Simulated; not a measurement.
# C₂H₆BF: single points with varied inputs

Aim: run C₂H₆BF under a spread of inputs, and see what each costs and gives.

Method: the settings change from run to run; program: unnamed code, Gaussian basis.

### 1 The relaxed structure

The structure was relaxed beforehand with PBE0-D4 in a triple-zeta def2 set.

SMILES `CBCF`, 10 atoms, charge 0, spin multiplicity 1.

Atoms are counted from 1 here; the program's logs count them from 0.

Bond lengths: C1–B2 1.556 Å, C1–H5 1.097 Å, C1–H6 1.092 Å, C1–H7 1.097 Å, B2–C3 1.557 Å, B2–H8 1.198 Å, C3–F4 1.387 Å, C3–H9 1.101 Å, C3–H10 1.101 Å. Angles: B2–C1–H5 109.4°, B2–C1–H6 115.7°, B2–C1–H7 109.5°, H5–C1–H6 108.5°, H5–C1–H7 104.6°, H6–C1–H7 108.6°, C1–B2–C3 120.1°, C1–B2–H8 120.2°, C3–B2–H8 119.6°, B2–C3–F4 115.7°, B2–C3–H9 109.5°, B2–C3–H10 109.7°, F4–C3–H9 108.1°, F4–C3–H10 108.1°, H9–C3–H10 105.3°.

As a file:

```xyz
10
charge 0, multiplicity 1
C    -0.53053    1.23773    0.21719
B     0.00688    0.02935   -0.60322
C     0.53720   -1.23832    0.12832
F     0.99454   -2.25918   -0.69148
H    -1.56455    1.44973   -0.08137
H    -0.49924    1.12482    1.30320
H     0.02617    2.14239   -0.05590
H     0.01321    0.06845   -1.80075
H    -0.25408   -1.64848    0.77517
H     1.35360   -0.95768    0.81173
```

### 2 r2SCAN/def2-mTZVP

This run has D4 dispersion, the search for lower states set to off.

Contents of in.yaml:

```yaml
crystal:
  periodic: [false, false, false]
  atoms:
    - {symbol: C, position_ang: [-0.530530, 1.237727, 0.217189]}
    - {symbol: B, position_ang: [0.006879, 0.029355, -0.603216]}
    - {symbol: C, position_ang: [0.537201, -1.238323, 0.128322]}
    - {symbol: F, position_ang: [0.994537, -2.259180, -0.691479]}
    - {symbol: H, position_ang: [-1.564546, 1.449732, -0.081366]}
    - {symbol: H, position_ang: [-0.499238, 1.124819, 1.303203]}
    - {symbol: H, position_ang: [0.026172, 2.142387, -0.055902]}
    - {symbol: H, position_ang: [0.013207, 0.068449, -1.800753]}
    - {symbol: H, position_ang: [-0.254084, -1.648485, 0.775171]}
    - {symbol: H, position_ang: [1.353603, -0.957681, 0.811728]}
basis:
  gaussian: {orbitals: def2-mTZVP}
hamiltonian: {xc: {name: r2SCAN}, dispersion: d4}
scf: {lower_state_search: off}
```

Launch:

```console
> dft run in.yaml --threads 2 --pin off --events-out ev --progress --plain --max-ram 4352MiB
```

The log of the run:

```text
Functional definition: r2SCAN
  name "r2SCAN"
  cite "Furness, Kaplan, Ning, Perdew & Sun, J. Phys. Chem. Lett. 11, 8208 (2020) doi:10.1021/acs.jpclett.0c02405"
  cite "Furness, Kaplan, Ning, Perdew & Sun, J. Phys. Chem. Lett. 11, 9248 (2020) doi:10.1021/acs.jpclett.0c03077"
  parent r2scan
  parameter k0 = 0.174
  parameter k1 = 0.065
  parameter a1 = 4.9479
  exchange = r2scan_x(k0 = k0, k1 = k1, a1 = a1)
  correlation = r2scan_c
these checks for a lower state are left out or cut short: stability, starts, cluster_reference, orbital_swaps, neighbouring_geometries, increment
949 factors; their error is unknown
mean field evaluation 1: about -5554.7760 eV, gradient 6.2e1 eV
mean field evaluation 2: about -5551.3317 eV, gradient 6.9e1 eV
mean field evaluation 4: about -5563.4726 eV, gradient 3.2e0 eV
mean field evaluation 8: about -5563.4916 eV, gradient 6.1e-2 eV
mean field evaluation 16: about -5563.4328 eV, gradient 6.7e-5 eV
mean field -5563.43283225 eV, -204.4523855551 hartree, gradient 7.4e-6 eV, S^2 0.000000; 0 other end points of the search recorded, 0 dependent functions left out
reference -5563.43284408 eV, -204.4523859897 hartree; 16, 16 occupied and 78, 78 virtual orbitals, 949 factors
Total energy: -5563.46522799 eV, -204.4535760763 hartree
Checks for a lower state left out: stability, starts, cluster_reference, orbital_swaps, neighbouring_geometries, increment
```

Run time: 0.95 s. Hardware: 2 threads of Intel Xeon Platinum 8559C, shared host; peak memory 0.4 GiB.

### 3 BHLYP/def2-SVP

Set apart from the defaults: multiplicity 3, D3(BJ) with three-body dispersion.

in.yaml: that of step 2 with these lines changed.

```diff
@@ -14,4 +14,5 @@
 basis:
-  gaussian: {orbitals: def2-mTZVP}
-hamiltonian: {xc: {name: r2SCAN}, dispersion: d4}
-scf: {lower_state_search: off}
+  gaussian: {orbitals: def2-SVP}
+magnetization: {spin_polarized: true, initial_magnetization: 2}
+hamiltonian: {xc: {name: BHLYP}, dispersion: d3bjatm}
+output: {forces: true}
```

Launched as before.

The log of the run, shortened:

```text
Functional definition: BHLYP
  name "BHLYP"
  cite "Becke, J. Chem. Phys. 98, 1372 (1993) doi:10.1063/1.464304"
  cite "Becke, Phys. Rev. A 38, 3098 (1988) doi:10.1103/PhysRevA.38.3098"
  cite "Lee, Yang & Parr, Phys. Rev. B 37, 785 (1988) doi:10.1103/PhysRevB.37.785"
[...]
878 factors; integrals over basis functions are off by at most 1.2e-3 eV
[...]
mean field -5551.90595690 eV, -204.0287806989 hartree, gradient 1.3e-5 eV, S^2 2.007026; 2 other end points of the search recorded, 0 dependent functions left out
[...]
reference -5551.90610123 eV, -204.0287860031 hartree; 17, 15 occupied and 69, 71 virtual orbitals, 878 factors
Total energy: -5552.08959808 eV, -204.0355293879 hartree
Atom 0 at    -0.530530     1.237727     0.217189 Å, force    -0.006819    -0.022089    -0.176570 eV/Å
Atom 1 at     0.006879     0.029355    -0.603216 Å, force    -1.719451     4.049969    -0.281719 eV/Å
Atom 2 at     0.537201    -1.238323     0.128322 Å, force     2.254776    -5.286149     0.310986 eV/Å
Atom 3 at     0.994537    -2.259180    -0.691479 Å, force    -0.749510     1.676900     1.303922 eV/Å
Atom 4 at    -1.564546     1.449732    -0.081366 Å, force    -0.260500    -0.131039     0.264036 eV/Å
Atom 5 at    -0.499238     1.124819     1.303203 Å, force    -0.080260     0.186182     0.148280 eV/Å
Atom 6 at     0.026172     2.142387    -0.055902 Å, force     0.274170     0.095041     0.267729 eV/Å
Atom 7 at     0.013207     0.068449    -1.800753 Å, force     0.557880    -1.261169    -0.857311 eV/Å
Atom 8 at    -0.254084    -1.648485     0.775171 Å, force    -0.621254     0.133607    -0.500598 eV/Å
Atom 9 at     1.353603    -0.957681     0.811728 Å, force     0.350969     0.558746    -0.478756 eV/Å
Dipole moment:     0.007293    -0.038689     0.382830 e Å
```

It took 2.8 s on 2 threads of Intel Xeon Platinum 8559C, shared host; peak memory 0.4 GiB.

Largest force 5.755 eV/Å, dipole 1.85 D, ⟨S²⟩ 2.007.

### 4 RPBE/aug-cc-pVTZ

Set apart from the defaults: D4 dispersion.

in.yaml: that of step 3 with these lines changed.

```diff
@@ -14,5 +14,4 @@
 basis:
-  gaussian: {orbitals: def2-SVP}
-magnetization: {spin_polarized: true, initial_magnetization: 2}
-hamiltonian: {xc: {name: BHLYP}, dispersion: d3bjatm}
+  gaussian: {orbitals: aug-cc-pVTZ}
+hamiltonian: {xc: {name: RPBE}, dispersion: d4}
 output: {forces: true}
```

Launched as before.

The log of the run, shortened:

```text
Functional definition: RPBE
  name "RPBE"
  cite "Hammer, Hansen & Nørskov, Phys. Rev. B 59, 7413 (1999) doi:10.1103/PhysRevB.59.7413"
  cite "Perdew, Burke & Ernzerhof, Phys. Rev. Lett. 77, 3865 (1996) doi:10.1103/PhysRevLett.77.3865"
[...]
1219 factors; their error is unknown
[...]
mean field -5566.71342927 eV, -204.5729452716 hartree, gradient 2.2e-5 eV, S^2 0.000000; 0 other end points of the search recorded, 0 dependent functions left out
[...]
reference -5566.71349045 eV, -204.5729475202 hartree; 16, 16 occupied and 306, 306 virtual orbitals, 1219 factors
Total energy: -5567.24720680 eV, -204.5925612341 hartree
Atom 0 at    -0.530530     1.237727     0.217189 Å, force     0.011821    -0.029610     0.033667 eV/Å
Atom 1 at     0.006879     0.029355    -0.603216 Å, force    -0.016421     0.041822    -0.098269 eV/Å
Atom 2 at     0.537201    -1.238323     0.128322 Å, force    -0.221110     0.494734     0.260627 eV/Å
Atom 3 at     0.994537    -2.259180    -0.691479 Å, force     0.341227    -0.764862    -0.564585 eV/Å
Atom 4 at    -1.564546     1.449732    -0.081366 Å, force    -0.230494     0.066821    -0.067269 eV/Å
Atom 5 at    -0.499238     1.124819     1.303203 Å, force     0.004412    -0.019727     0.246712 eV/Å
Atom 6 at     0.026172     2.142387    -0.055902 Å, force     0.110762     0.215915    -0.061678 eV/Å
Atom 7 at     0.013207     0.068449    -1.800753 Å, force     0.000785     0.007218    -0.159017 eV/Å
Atom 8 at    -0.254084    -1.648485     0.775171 Å, force    -0.193969    -0.089993     0.200112 eV/Å
Atom 9 at     1.353603    -0.957681     0.811728 Å, force     0.192986     0.077685     0.209700 eV/Å
Dipole moment:    -0.150384     0.334279     0.284478 e Å
```

It took 5 s on 2 threads of Intel Xeon Platinum 8559C, shared host; peak memory 0.44 GiB.

Largest force 1.010 eV/Å, dipole 2.23 D.

### 5 MP2/6-31G

in.yaml: that of step 4 with these lines changed.

```diff
@@ -14,4 +14,4 @@
 basis:
-  gaussian: {orbitals: aug-cc-pVTZ}
-hamiltonian: {xc: {name: RPBE}, dispersion: d4}
-output: {forces: true}
+  gaussian: {orbitals: 6-31G}
+hamiltonian: {xc: {name: HF}}
+correlation: {method: mp2}
```

Launched as before.

The log of the run:

```text
Functional definition: HF
  name "HF"
  cite "Fock, Z. Phys. 61, 126 (1930) doi:10.1007/BF01340294"
  parent pbe
  exchange = exact_x
  correlation = 0
647 factors; integrals over basis functions are off by at most 2.4e-4 eV
mean field evaluation 1: about -5529.4826 eV, gradient 2.6e1 eV
mean field evaluation 2: about -5529.4806 eV, gradient 2.6e1 eV
mean field evaluation 4: about -5531.2704 eV, gradient 2.8e0 eV
mean field evaluation 8: about -5531.2947 eV, gradient 9.4e-5 eV
mean field -5531.29473365 eV, -203.2713322153 hartree, gradient 4.7e-6 eV, S^2 0.000000; 0 other end points of the search recorded, 0 dependent functions left out
4 core orbitals not correlated: weight in the atoms' cores, before any rotation towards them, 1.000 or more for the frozen orbitals, at most 0.000 for the correlated occupied ones
reference -5531.29473365 eV, -203.2713322153 hartree; 12, 12 occupied and 32, 32 virtual orbitals, 647 factors
second order -9.46158911 eV of doubles, -0.00000000 eV of singles
Total energy: -5540.75632275 eV, -203.6190392016 hartree
```

Run time: 0.3 s. Hardware: 2 threads of Intel Xeon Platinum 8559C, shared host; peak memory 0.4 GiB.

### 6 r2SCAN50/6-31G

Set apart from the defaults: D4 dispersion.

in.yaml: that of step 5 with these lines changed.

```diff
@@ -15,3 +15,3 @@
   gaussian: {orbitals: 6-31G}
-hamiltonian: {xc: {name: HF}}
-correlation: {method: mp2}
+hamiltonian: {xc: {name: r2SCAN50}, dispersion: d4}
+output: {forces: true}
```

Same command.

The log of the run, shortened:

```text
Functional definition: r2SCAN50
  name "r2SCAN50"
  cite "Bursch, Neugebauer, Ehlert & Grimme, J. Chem. Phys. 156, 134105 (2022) doi:10.1063/5.0086040"
  cite "Furness, Kaplan, Ning, Perdew & Sun, J. Phys. Chem. Lett. 11, 8208 (2020) doi:10.1021/acs.jpclett.0c02405"
  cite "Furness, Kaplan, Ning, Perdew & Sun, J. Phys. Chem. Lett. 11, 9248 (2020) doi:10.1021/acs.jpclett.0c03077"
  parent r2scan
[...]
647 factors; integrals over basis functions are off by at most 2.4e-4 eV
[...]
mean field -5559.15924090 eV, -204.2953339695 hartree, gradient 3.5e-5 eV, S^2 0.000000; 0 other end points of the search recorded, 0 dependent functions left out
[...]
reference -5559.15924439 eV, -204.2953340979 hartree; 16, 16 occupied and 32, 32 virtual orbitals, 647 factors
Total energy: -5559.19988440 eV, -204.2968275906 hartree
Atom 0 at    -0.530530     1.237727     0.217189 Å, force    -0.082569     0.181740     0.021077 eV/Å
Atom 1 at     0.006879     0.029355    -0.603216 Å, force     0.047309    -0.093325    -0.272261 eV/Å
Atom 2 at     0.537201    -1.238323     0.128322 Å, force    -0.401234     0.857384     1.232642 eV/Å
Atom 3 at     0.994537    -2.259180    -0.691479 Å, force     0.351118    -0.775883    -0.791304 eV/Å
Atom 4 at    -1.564546     1.449732    -0.081366 Å, force     0.189094    -0.052151     0.090116 eV/Å
Atom 5 at    -0.499238     1.124819     1.303203 Å, force    -0.002339     0.015502    -0.228701 eV/Å
Atom 6 at     0.026172     2.142387    -0.055902 Å, force    -0.091526    -0.175396     0.085821 eV/Å
Atom 7 at     0.013207     0.068449    -1.800753 Å, force     0.000522    -0.010120     0.233721 eV/Å
Atom 8 at    -0.254084    -1.648485     0.775171 Å, force     0.194420     0.110620    -0.181092 eV/Å
Atom 9 at     1.353603    -0.957681     0.811728 Å, force    -0.204794    -0.058371    -0.190018 eV/Å
Dipole moment:    -0.191406     0.426233     0.339446 e Å
```

It took 1.3 s on 2 threads of Intel Xeon Platinum 8559C, shared host; peak memory 0.4 GiB.

Largest force 1.554 eV/Å, dipole 2.77 D.

(Part 1 of 2 ends here.)
